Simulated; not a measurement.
**MoRh: structure and electronic properties**

The task, for MoRh: relax cell and atoms and see whether it has a gap, which orbitals make up the states near it and how charge is shared.

Program: an electronic-structure code. Level of theory: DFT r2SCAN, scalar-relativistic, plane waves, PAW. These are calculated values, not measurements.

## Step 1: The system as given

Symmetry: P-6m2, No. 187, hexagonal system. The conventional cell has a = 2.795 Å, b = 2.795 Å, c = 4.437 Å, α = 90.00°, β = 90.00°, γ = 120.00°. Around Mo (site symmetry -6m2) lie 6 Rh at 2.74 Å and 6 Mo at 2.80 Å. Around Rh (site symmetry -6m2) lie 6 Mo at 2.74 Å and 6 Rh at 2.80 Å.

Coordinates:

```xyz
2
Lattice="2.7954 0.0000 0.0000 -1.3977 2.4209 0.0000 0.0000 0.0000 4.4374" Properties=species:S:1:pos:R:3 pbc="T T T"
Mo    0.0000    0.0000    2.2187
Rh    0.0000    1.6139    0.0000
```

The structure comes from the Materials Project (structure only).

## Step 2: Probe: one point at the start

Input file input.yaml:

```yaml
crystal:
  lattice:
    - [2.7954327564, 0.0, 0.0]
    - [-1.3977163782, 2.4209157816, 0.0]
    - [0.0, 0.0, 4.437367]
  atoms:
    - { symbol: Mo, position: [0.0, 0.0, 0.5] }
    - { symbol: Rh, position: [0.33333333, 0.66666667, 0.0] }
basis:
  ecutwfc: 500
kpoints:
  mp_grid: { grid: [9, 9, 4] }
hamiltonian:
  xc: r2scan
scf:
  occupations: { method: gaussian, width: 0.1 }
output:
  forces: true
  stress: true
  eigenvalues: true
```

Run with:

```console
dft run input.yaml --threads 1 --pin off --max-ram 2560MiB --backend cpu --events-out ev --progress --plain --runs-dir out
```

The log of the run (excerpt; [...] marks lines left out):

```text
Warning: RAYON_NUM_THREADS=1 ignored (pool sized by the plan → 1); use --threads N
[...]
Pseudopotentials: kind: paw
Pseudopotential: Mo, paw, valence charge 14, recommended cutoff 500 eV (meta_gga), Mo.paw
Pseudopotential: Rh, paw, valence charge 17, recommended cutoff 500 eV (meta_gga), Rh.paw
Functional definition: r2SCAN
[...]
Crystal: 2 atoms, lattice volume = 30.030 Å³
Basis set: ecut = 500 eV, 761 PW (Γ), exchange–correlation on 96×96×144 points (64 copies of the dense FFT grid, shifted against one another)
Bands: 20, of which v1, the nominal top of the filled ones, is band 16 counted from 1 (15 counted from 0)
Symmetry: 12 space group operations
[...]
SCF converged after 8 iterations
Free energy (F): -11383.026418 eV
[...]
E sigma→0 (E₀):  -11383.022287 eV
Entropy (-TS):   -0.008263 eV (-4.132 meV/atom)
Fermi energy:    20.928665 eV
[...]
--- Forces (eV/Å), atoms counted from 1 ---
  atom   1  Mo     0.00000000     0.00000000     0.00000000
  atom   2  Rh     0.00000000     0.00000000     0.00000000
[...]
--- Stress (GPa, compression-positive) ---
       -9.100181       0.000000       0.000000
       -0.000000      -9.100181       0.000000
        0.000000       0.000000      -7.292753
  P = ⅓ Tr σ = -8.4977 GPa (-84.977 kbar)
--- Band table (eV; the first three rows and the last of 36) ---
  k-point 0: bands = ["-60.0482", "-42.0604", "-27.2191", "-26.8724", "-26.8724", "-15.4458", "-14.7030", "-14.7030", "13.2332", "15.2194", "18.2685", "18.2685", "19.0092", "19.4093", "19.4093", "20.3721", "20.3721", "22.2814", "23.5040", "23.5040"]
[...]
```

Run time: 2.4 s. Hardware: 1 thread of Intel Xeon 6975P-C (Granite Rapids), shared host; peak memory 0.54 GiB.

The probe gives pressure -8.5 GPa, largest force 0.00 eV/Å, gap on this mesh none (metal). With stress or forces this large, a rough relaxation on a coarse mesh goes ahead of the careful one.

## Step 3: Rough relaxation on the coarse mesh

Changes to input.yaml since step 2:

```diff
@@ -20 +20,6 @@
   eigenvalues: true
+relax:
+  adjacent_minimum: "off"
+  f_tol: 0.05
+  max_steps: 80
+  cell: { stress_tol: 0.5 }
```

Run with:

```console
dft run input.yaml --threads 1 --pin off --max-ram 2560MiB --backend cpu --events-out ev --progress --plain --runs-dir out
```

The log of the run:

```text
Warning: RAYON_NUM_THREADS=1 ignored (pool sized by the plan → 1); use --threads N
Engine: dft, x86_64-unknown-linux-gnu
[... 4 set-up lines as earlier in the session ...]
  parameter k0 = 0.174
  parameter k1 = 0.065
  parameter a1 = 4.9479
  exchange = r2scan_x(k0 = k0, k1 = k1, a1 = a1)
  correlation = r2scan_c
Crystal: 2 atoms, lattice volume = 30.030 Å³
Basis set: ecut = 500 eV, 761 PW (Γ), exchange–correlation on 96×96×144 points (64 copies of the dense FFT grid, shifted against one another)
Bands: 20, of which v1, the nominal top of the filled ones, is band 16 counted from 1 (15 counted from 0)
[... 1 set-up line as earlier in the session ...]
Space group: P-6m2 (ITA 187), of the structure as read, at distance tolerance 3.1e-5 Å
k-points: 36 of 324 (time reversal used)
Non-local potential: Mo, projectors of the file, l = 0: 3, l = 1: 2, l = 2: 2, l = 3: 1
Non-local potential: Rh, projectors of the file, l = 0: 3, l = 1: 2, l = 2: 2, l = 3: 1
PAW form: soft (Blöchl's): semilocal exchange-correlation on the pseudo side does not see the compensation charge
PAW frozen core: Mo, regenerated for the run's functional (the file was generated under x = pbe(κ = 0.804, μ = 0.2195149727645171), c = pbe(β = 0.06672455060314922))
PAW frozen core: Rh, regenerated for the run's functional (the file was generated under x = pbe(κ = 0.804, μ = 0.2195149727645171), c = pbe(β = 0.06672455060314922))
PAW one-centre angular grid: Mo, 590 points (default); XC on 160 Gauss nodes
PAW one-centre angular grid: Rh, 590 points (default); XC on 160 Gauss nodes
Initial density: superposition of atomic densities (neutral atoms: chi_scale 0, normalization atom), corrected by the library's trained network
Initial wavefunctions: pseudopotential atomic-orbital guess
Functional: x = r2scan, c = r2scan; τ floored in thin density (d = 2e-4 eV/Å³)
SCF iter   1: F=—  HF=-11383.040133 eV  |F-HF|=—  |Δ(HF+E_count)|=         —  Δρ=2.74e-2  dr2=4.60e-1  dr2_τ=4.04e-2  ethr=1.77e-3  ⟨swp⟩=5.1  Hψ=3043  notcnv=0
preconditioner: auto → none  [metal: Δε(μ)=0.037 eV  Ē_g=6.104 eV  σ=0.100 eV  W_gap=0.20  n_scr=8 (ndim 8)  ℏωp=26.2 eV  f_vac=0.000  D(μ)=1.80/eV (n_scr^D=22)  sad-step TF]
SCF iter   2: F=—  HF=-11383.033415 eV  |F-HF|=—  |Δ(HF+E_count)|=   6.72e-3  Δρ=2.02e-2  dr2=1.74e-1  dr2_τ=3.96e-2  ethr=1.48e-3  ⟨swp⟩=2.0  Hψ=1146  notcnv=0  defer=8
SCF iter   3: F=—  HF=-11383.024437 eV  |F-HF|=—  |Δ(HF+E_count)|=   8.98e-3  Δρ=6.08e-3  dr2=4.94e-3  dr2_τ=5.25e-4  ethr=5.60e-4  ⟨swp⟩=1.9  Hψ=815  notcnv=0  defer=9
SCF iter   4: F=—  HF=-11383.026559 eV  |F-HF|=—  |Δ(HF+E_count)|=   2.12e-3  Δρ=2.66e-3  dr2=4.38e-3  dr2_τ=2.22e-4  ethr=1.59e-5  ⟨swp⟩=2.3  Hψ=1036  notcnv=0  defer=9
SCF iter   5: F=—  HF=-11383.026404 eV  |F-HF|=—  |Δ(HF+E_count)|=   1.54e-4  Δρ=7.22e-4  dr2=1.65e-4  dr2_τ=2.81e-6  ethr=1.41e-5  ⟨swp⟩=1.0  Hψ=711  notcnv=0  defer=9
SCF iter   6: F=—  HF=-11383.026420 eV  |F-HF|=—  |Δ(HF+E_count)|=   1.55e-5  Δρ=2.03e-4  dr2=2.35e-5  dr2_τ=6.99e-7  ethr=5.33e-7  ⟨swp⟩=1.1  Hψ=731  notcnv=0  defer=9
SCF iter   7: F=—  HF=-11383.026418 eV  |F-HF|=—  |Δ(HF+E_count)|=   1.57e-6  Δρ=3.29e-5  dr2=2.18e-7  dr2_τ=2.75e-8  ethr=7.57e-8  ⟨swp⟩=1.6  Hψ=764  notcnv=0  defer=9
SCF iter   8: F=-11383.026418 eV  HF=-11383.026418 eV  |F-HF|=2.58e-9  |Δ(HF+E_count)|=   1.58e-7  Δρ=6.22e-6  dr2=6.97e-9  dr2_τ=7.29e-10  ethr=3.23e-10  ⟨swp⟩=6.4  Hψ=3167  notcnv=0
SCF 1 converged in 8 iterations: F = -11383.026418 eV  dr2 = 6.97e-9
relax step   1: F+E_penalty+E_count = -11383.02641830 eV  Δ(F+E_penalty+E_count) = +0.000e0 eV  max|allowed force component| = 4.626e-18 eV/Å  Δτ_max = 0.0000 Å  P = -8.498 GPa  Ω = 30.030 Å³  (8 SCF iters, dr2 threshold 1.00e-7 eV, accepted)
Crystal: 2 atoms, lattice volume = 27.503 Å³
Basis set: ecut = 500 eV, 699 PW (Γ), exchange–correlation on 96×96×144 points (64 copies of the dense FFT grid, shifted against one another)
Initial density: handed on by an earlier stage of this run
Initial wavefunctions: those handed on with the density
iter 1 solved again at ethr=7.06e-4 eV; its pass at ethr=3.10e-3 eV (dr2=2.19e-1 eV) is discarded
SCF iter   1: F=—  HF=-11382.641742 eV  |F-HF|=—  |Δ(HF+E_count)|=         —  Δρ=2.00e-2  dr2=2.18e-1  dr2_τ=3.78e-1  ethr=7.06e-4  ⟨swp⟩=1.0  Hψ=3939  notcnv=0
preconditioner: auto → none  [metal: Δε(μ)=0.038 eV  Ē_g=6.698 eV  σ=0.100 eV  W_gap=0.21  n_scr=8 (ndim 8)  ℏωp=27.4 eV  f_vac=0.000  D(μ)=1.95/eV (n_scr^D=22)]
SCF iter   2: F=—  HF=-11383.299729 eV  |F-HF|=—  |Δ(HF+E_count)|=   6.58e-1  Δρ=7.66e-2  dr2=3.55e0  dr2_τ=1.84e-1  ethr=7.04e-4  ⟨swp⟩=2.9  Hψ=1457  notcnv=0  recentre
SCF iter   3: F=—  HF=-11382.973313 eV  |F-HF|=—  |Δ(HF+E_count)|=   3.26e-1  Δρ=3.47e-3  dr2=1.98e-3  dr2_τ=2.25e-4  ethr=7.04e-4  ⟨swp⟩=2.3  Hψ=1387  notcnv=0  defer=13
SCF iter   4: F=—  HF=-11382.974197 eV  |F-HF|=—  |Δ(HF+E_count)|=   8.84e-4  Δρ=2.06e-3  dr2=3.58e-4  dr2_τ=1.22e-4  ethr=6.39e-6  ⟨swp⟩=1.8  Hψ=964  notcnv=0  defer=11
SCF iter   5: F=—  HF=-11382.974776 eV  |F-HF|=—  |Δ(HF+E_count)|=   5.80e-4  Δρ=6.20e-4  dr2=5.13e-5  dr2_τ=8.52e-6  ethr=1.16e-6  ⟨swp⟩=2.0  Hψ=1258  notcnv=0  defer=11
SCF iter   6: F=—  HF=-11382.974769 eV  |F-HF|=—  |Δ(HF+E_count)|=   7.84e-6  Δρ=3.10e-4  dr2=1.43e-5  dr2_τ=8.78e-7  ethr=1.65e-7  ⟨swp⟩=1.1  Hψ=711  notcnv=0  defer=11
SCF iter   7: F=—  HF=-11382.974765 eV  |F-HF|=—  |Δ(HF+E_count)|=   3.64e-6  Δρ=9.38e-5  dr2=1.50e-6  dr2_τ=1.13e-7  ethr=4.61e-8  ⟨swp⟩=2.7  Hψ=1222  notcnv=0  defer=11
SCF iter   8: F=—  HF=-11382.974765 eV  |F-HF|=—  |Δ(HF+E_count)|=   2.16e-7  Δρ=4.15e-5  dr2=2.73e-7  dr2_τ=2.34e-8  ethr=4.84e-9  ⟨swp⟩=2.1  Hψ=1073  notcnv=0  defer=11
SCF iter   9: F=-11382.974765 eV  HF=-11382.974765 eV  |F-HF|=5.68e-9  |Δ(HF+E_count)|=   1.07e-8  Δρ=1.09e-5  dr2=1.61e-8  dr2_τ=1.74e-9  ethr=6.45e-10  ⟨swp⟩=5.4  Hψ=2477  notcnv=0
SCF 2 converged in 9 iterations: F = -11382.974765 eV  dr2 = 1.61e-8
relax step   2: F+E_penalty+E_count = -11382.97476477 eV  Δ(F+E_penalty+E_count) = +5.165e-2 eV  max|allowed force component| = 1.475e-17 eV/Å  Δτ_max = 0.0000 Å  P = +17.367 GPa  Ω = 27.503 Å³  energy of the carried Pulay correction = +1.018e-3 eV  (9 SCF iters, dr2 threshold 2.00e-7 eV, rejected (line search))
Crystal: 2 atoms, lattice volume = 29.148 Å³
Basis set: ecut = 500 eV, 725 PW (Γ), exchange–correlation on 96×96×144 points (64 copies of the dense FFT grid, shifted against one another)
iter 1 solved again at ethr=6.00e-4 eV; its pass at ethr=3.10e-3 eV (dr2=1.86e-1 eV) is discarded
SCF iter   1: F=—  HF=-11382.858916 eV  |F-HF|=—  |Δ(HF+E_count)|=         —  Δρ=1.84e-2  dr2=1.85e-1  dr2_τ=1.71e-1  ethr=6.00e-4  ⟨swp⟩=1.0  Hψ=3971  notcnv=0
preconditioner: auto → none  [metal: Δε(μ)=0.032 eV  Ē_g=6.223 eV  σ=0.100 eV  W_gap=0.17  n_scr=8 (ndim 8)  ℏωp=26.6 eV  f_vac=0.000  D(μ)=1.69/eV (n_scr^D=22)]
SCF iter   2: F=—  HF=-11383.371770 eV  |F-HF|=—  |Δ(HF+E_count)|=   5.13e-1  Δρ=7.90e-2  dr2=4.17e0  dr2_τ=2.04e-1  ethr=5.98e-4  ⟨swp⟩=2.9  Hψ=1437  notcnv=0  recentre
SCF iter   3: F=—  HF=-11383.053946 eV  |F-HF|=—  |Δ(HF+E_count)|=   3.18e-1  Δρ=2.89e-3  dr2=1.70e-3  dr2_τ=4.97e-4  ethr=5.98e-4  ⟨swp⟩=2.1  Hψ=1347  notcnv=0  defer=13
SCF iter   4: F=—  HF=-11383.053830 eV  |F-HF|=—  |Δ(HF+E_count)|=   1.16e-4  Δρ=2.27e-3  dr2=6.77e-4  dr2_τ=1.49e-4  ethr=5.50e-6  ⟨swp⟩=2.0  Hψ=878  notcnv=0  defer=13
SCF iter   5: F=—  HF=-11383.054289 eV  |F-HF|=—  |Δ(HF+E_count)|=   4.60e-4  Δρ=8.86e-4  dr2=3.15e-4  dr2_τ=2.10e-5  ethr=2.18e-6  ⟨swp⟩=2.0  Hψ=1201  notcnv=0  defer=13
SCF iter   6: F=—  HF=-11383.054246 eV  |F-HF|=—  |Δ(HF+E_count)|=   4.35e-5  Δρ=7.55e-4  dr2=1.53e-4  dr2_τ=7.12e-6  ethr=1.02e-6  ⟨swp⟩=1.0  Hψ=708  notcnv=0  defer=13
SCF iter   7: F=—  HF=-11383.054222 eV  |F-HF|=—  |Δ(HF+E_count)|=   2.45e-5  Δρ=5.07e-4  dr2=7.65e-5  dr2_τ=3.25e-6  ethr=4.93e-7  ⟨swp⟩=1.0  Hψ=707  notcnv=0  defer=13
SCF iter   8: F=—  HF=-11383.054209 eV  |F-HF|=—  |Δ(HF+E_count)|=   1.23e-5  Δρ=2.73e-4  dr2=2.23e-5  dr2_τ=9.77e-7  ethr=2.47e-7  ⟨swp⟩=1.0  Hψ=707  notcnv=0  defer=13
SCF iter   9: F=—  HF=-11383.054201 eV  |F-HF|=—  |Δ(HF+E_count)|=   8.23e-6  Δρ=4.39e-5  dr2=5.05e-7  dr2_τ=2.35e-8  ethr=7.18e-8  ⟨swp⟩=2.2  Hψ=1001  notcnv=0  defer=13
SCF iter  10: F=—  HF=-11383.054201 eV  |F-HF|=—  |Δ(HF+E_count)|=   5.12e-7  Δρ=2.38e-6  dr2=1.94e-9  dr2_τ=2.91e-10  ethr=6.45e-12  ⟨swp⟩=5.8  Hψ=3699  notcnv=0
SCF iter  11: F=-11383.054201 eV  HF=-11383.054201 eV  |F-HF|=9.09e-12  |Δ(HF+E_count)|=  1.46e-11  Δρ=4.40e-7  dr2=3.74e-11  dr2_τ=5.13e-12  ethr=6.25e-12  ⟨swp⟩=2.8  Hψ=2411  notcnv=0
SCF 3 converged in 11 iterations: F = -11383.054201 eV  dr2 = 3.74e-11
relax step   3: F+E_penalty+E_count = -11383.05420147 eV  Δ(F+E_penalty+E_count) = -2.778e-2 eV  max|allowed force component| = 5.204e-18 eV/Å  Δτ_max = 0.0000 Å  P = -0.892 GPa  Ω = 29.148 Å³  energy of the carried Pulay correction = +3.446e-4 eV  (11 SCF iters, accepted)
Crystal: 2 atoms, lattice volume = 29.043 Å³
Basis set: ecut = 500 eV, 713 PW (Γ), exchange–correlation on 96×96×144 points (64 copies of the dense FFT grid, shifted against one another)
iter 1 solved again at ethr=1.61e-6 eV; its pass at ethr=3.10e-3 eV (dr2=5.00e-4 eV) is discarded
SCF iter   1: F=—  HF=-11383.053771 eV  |F-HF|=—  |Δ(HF+E_count)|=         —  Δρ=9.72e-4  dr2=4.87e-4  dr2_τ=7.52e-4  ethr=1.61e-6  ⟨swp⟩=2.1  Hψ=3632  notcnv=0
preconditioner: auto → none  [metal: Δε(μ)=0.095 eV  Ē_g=6.256 eV  σ=0.100 eV  W_gap=0.46  n_scr=8 (ndim 8)  ℏωp=26.7 eV  f_vac=0.000  D(μ)=1.64/eV (n_scr^D=22)]
SCF iter   2: F=—  HF=-11383.055313 eV  |F-HF|=—  |Δ(HF+E_count)|=   1.54e-3  Δρ=3.45e-3  dr2=7.66e-3  dr2_τ=3.93e-4  ethr=1.57e-6  ⟨swp⟩=2.0  Hψ=1245  notcnv=0  recentre
SCF iter   3: F=—  HF=-11383.054595 eV  |F-HF|=—  |Δ(HF+E_count)|=   7.18e-4  Δρ=1.96e-4  dr2=6.11e-6  dr2_τ=9.78e-7  ethr=1.57e-6  ⟨swp⟩=2.0  Hψ=996  notcnv=0
SCF iter   4: F=—  HF=-11383.054594 eV  |F-HF|=—  |Δ(HF+E_count)|=   1.08e-6  Δρ=1.27e-4  dr2=1.38e-6  dr2_τ=3.23e-7  ethr=1.97e-8  ⟨swp⟩=1.6  Hψ=915  notcnv=0
SCF iter   5: F=—  HF=-11383.054596 eV  |F-HF|=—  |Δ(HF+E_count)|=   1.86e-6  Δρ=4.29e-5  dr2=6.04e-7  dr2_τ=3.49e-8  ethr=4.44e-9  ⟨swp⟩=2.1  Hψ=1194  notcnv=0
SCF iter   6: F=-11383.054596 eV  HF=-11383.054596 eV  |F-HF|=6.74e-8  |Δ(HF+E_count)|=   7.17e-8  Δρ=1.68e-5  dr2=9.15e-8  dr2_τ=5.33e-9  ethr=6.45e-10  ⟨swp⟩=2.9  Hψ=2610  notcnv=0
SCF 4 converged in 6 iterations: F = -11383.054596 eV  dr2 = 9.15e-8
relax step   4: F+E_penalty+E_count = -11383.05459568 eV  Δ(F+E_penalty+E_count) = -3.942e-4 eV  max|allowed force component| = 6.361e-18 eV/Å  Δτ_max = 0.0000 Å  P = +0.090 GPa  Ω = 29.043 Å³  energy of the carried Pulay correction = +3.854e-4 eV  (6 SCF iters, dr2 threshold 2.00e-7 eV, accepted)
Initial wavefunctions: pseudopotential atomic-orbital guess (no wavefunctions were taken with the density)
iter 1 solved again at ethr=7.08e-8 eV; its pass at ethr=3.10e-3 eV (dr2=2.20e-5 eV) is discarded
SCF iter   1: F=—  HF=-11383.054248 eV  |F-HF|=—  |Δ(HF+E_count)|=         —  Δρ=8.84e-5  dr2=3.14e-7  dr2_τ=2.69e-6  ethr=7.08e-8  ⟨swp⟩=3.5  Hψ=4998  notcnv=0
preconditioner: auto → none  [metal: Δε(μ)=0.094 eV  Ē_g=6.255 eV  σ=0.100 eV  W_gap=0.45  n_scr=8 (ndim 8)  ℏωp=26.7 eV  f_vac=0.000  D(μ)=1.64/eV (n_scr^D=22)]
SCF iter   2: F=—  HF=-11383.054247 eV  |F-HF|=—  |Δ(HF+E_count)|=   1.12e-6  Δρ=4.93e-5  dr2=4.19e-7  dr2_τ=9.35e-8  ethr=1.01e-9  ⟨swp⟩=2.4  Hψ=1151  notcnv=0
SCF iter   3: F=—  HF=-11383.054247 eV  |F-HF|=—  |Δ(HF+E_count)|=   2.51e-7  Δρ=6.71e-5  dr2=2.62e-6  dr2_τ=1.44e-7  ethr=1.01e-9  ⟨swp⟩=2.0  Hψ=997  notcnv=0  recentre
SCF iter   4: F=—  HF=-11383.054247 eV  |F-HF|=—  |Δ(HF+E_count)|=   2.15e-7  Δρ=5.04e-6  dr2=5.21e-9  dr2_τ=1.10e-9  ethr=1.01e-9  ⟨swp⟩=2.0  Hψ=978  notcnv=0
SCF iter   5: F=-11383.054247 eV  HF=-11383.054247 eV  |F-HF|=7.08e-10  |Δ(HF+E_count)|=   1.09e-9  Δρ=1.67e-6  dr2=9.45e-10  dr2_τ=1.47e-10  ethr=6.45e-12  ⟨swp⟩=4.1  Hψ=2390  notcnv=0
SCF 5 converged in 5 iterations: F = -11383.054247 eV  dr2 = 9.45e-10
relax step   5: F+E_penalty+E_count = -11383.05424669 eV  Δ(F+E_penalty+E_count) = +3.490e-4 eV  max|allowed force component| = 6.650e-18 eV/Å  Δτ_max = 0.0000 Å  P = +0.080 GPa  Ω = 29.043 Å³  stress off target by 1.63e-1 GPa  SCF on the basis re-selected at this cell (its energy is not comparable with the rows above)  (5 SCF iters)
basis re-selected at this cell: Δ(F+E_penalty+E_count) = +3.490e-4 eV, ΔP = -0.010 GPa vs the last step (what re-selecting the basis moved, of the pressure what is left beyond the Pulay correction that the steps carried, after the strain that the cell walked since its last selection, with what the two solves' SCF thresholds leave and, on support functions, any second-order correction that the steps lacked; it is no measure of the basis error at this ecutwfc). This SCF's stress stands 1.63e-1 GPa from its target on what of the cell is left free (relax.cell.stress_tol is 5.00e-1 GPa) and its largest allowed force component is 6.65e-18 eV/Å (relax.f_tol is 5.00e-2 eV/Å): within both
SCF converged after 5 iterations
Free energy (F): -11383.054247 eV
Harris-Foulkes:  -11383.054247 eV  (|F-HF|=7.08e-10)
Internal energy: -11383.046057 eV  (E = F + TS)
E sigma→0 (E₀):  -11383.050152 eV
Entropy (-TS):   -0.008190 eV (-4.095 meV/atom)
Fermi energy:    21.807936 eV
--- Per-component energies (eV) ---
  E_band       = -164.879014
  E_kinetic    = 1014.338829
  E_local      = -2408.650926  (includes V_loc(G=0)·N_el)
  E_nonlocal   = 497.141376
  E_hartree    = 842.160789
  E_xc         = -395.805952
  E_vxc        = -571.497834  (∫ρ·V_xc dr)
  E_paw        = -6821.260828  (= ΣΔE_a)
  E_vpaw       = -419.042305  (= ΣTr[D̂ρ^β])
  E_aug_tail   = 0.000648  (compensation charges beyond the density's cutoff)
  E_vtau       = 38.508737  (kinetic-family band-sum trace: ∫τ·v_τ [+ j·A + Jᵃ·Aᵃ] dr)
  E_ewald      = -4110.378830
  E_core_change = -0.591163  (= ΣΔE_core)
  E_smearing   = -0.008190  (= −TS)
  E_closure    = -0.000000  (closes the sum)
  Σ components = -11383.054247   (vs F -11383.054247, Δ=0.00e0)
--- Forces (eV/Å), atoms counted from 1 ---
  atom   1  Mo     0.00000000     0.00000000     0.00000000
  atom   2  Rh     0.00000000     0.00000000     0.00000000
  max |Σ_I F_I| component: 2.37e-17 eV/Å
--- Stress (GPa, compression-positive) ---
        0.038128       0.000000       0.000000
       -0.000000       0.038128       0.000000
        0.000000       0.000000       0.162820
  P = ⅓ Tr σ = 0.0797 GPa (0.797 kbar)
--- Band table (eV; the first three rows and the last of 36) ---
  k-point 0: bands = ["-59.2468", "-41.1802", "-26.4254", "-26.0440", "-26.0440", "-14.5700", "-13.7485", "-13.7485", "13.9366", "15.8693", "19.0180", "19.0180", "19.7106", "20.2734", "20.2734", "21.1912", "21.1912", "23.1259", "24.5037", "24.5037"]
  k-point 1: bands = ["-59.2467", "-41.1818", "-26.4143", "-26.0438", "-26.0438", "-14.5982", "-13.7490", "-13.7490", "14.6061", "16.0563", "18.9080", "18.9080", "19.3267", "19.9812", "19.9812", "21.5083", "21.7301", "21.7301", "24.5089", "24.5089"]
  k-point 2: bands = ["-59.2466", "-41.1833", "-26.4031", "-26.0437", "-26.0437", "-14.6262", "-13.7495", "-13.7495", "15.7212", "16.1510", "18.6840", "18.8473", "18.8473", "19.7194", "19.7194", "20.0592", "22.2804", "22.2804", "24.4127", "24.4127"]
  k-point 35: bands = ["-59.1792", "-40.9321", "-26.3770", "-26.3667", "-26.3404", "-14.6860", "-14.6755", "-14.3614", "17.2940", "17.3358", "17.8166", "17.9289", "18.7162", "20.2866", "21.0890", "21.4272", "22.9902", "24.5144", "29.5471", "31.8678"]
--- Relaxed structure (4 steps of the walk, 3 accepted, 1 SCFs on fresh bases) ---
  F+E_penalty+E_count = -11383.05424669 eV   max|allowed force component| = 6.650e-18 eV/Å   (the final SCF, on the basis selected at the relaxed cell)
  cell:  # Å, volume = 29.0427 Å³
    - [2.756758594184833, 0.0, 0.0]
    - [-1.3783792970924165, 2.3874229746651414, 0.0]
    - [0.0, 0.0, 4.412744512381016]
  atoms:
    - { symbol: Mo, position: [-1.8503717008154225e-17, -9.251858607474686e-18, 0.49999999999999994] }
    - { symbol: Rh, position: [0.3333333333333333, 0.6666666666666666, 0.0] }
```

Run time: 13 s. Hardware: 1 thread of Intel Xeon 6975P-C (Granite Rapids), shared host; peak memory 0.56 GiB.

Relaxation path:

```csv
step,energy from step 1 (eV/cell),largest force component (eV/Å),pressure (GPa),volume (Å³)
1,0.0000,0.0000,-8.50,30.03
2,0.0517,0.0000,17.37,27.50
3,-0.0278,0.0000,-0.89,29.15
4,-0.0282,0.0000,0.09,29.04
5,-0.0278,0.0000,0.08,29.04
```

Step 1 is the start. Step 5 repeats the geometry before it on a plane-wave basis chosen anew for that cell, so its energy need not be comparable with the rows above. Step 2 was tried and not accepted.

|  | before | after | change |
| --- | --- | --- | --- |
| a (Å) | 2.795 | 2.757 | -1.4 % |
| b (Å) | 2.795 | 2.757 | -1.4 % |
| c (Å) | 4.437 | 4.413 | -0.6 % |
| volume (Å³/atom) | 15.01 | 14.52 | -3.3 % |
| shortest distance (Å) | 2.744 | 2.721 | -0.8 % |
| space group (0.01 Å) | P-6m2 | P-6m2 | same |

The run keeps the 12 symmetry operations of the start, so it could not have lowered the symmetry.

(Part 1 of 3 ends here.)
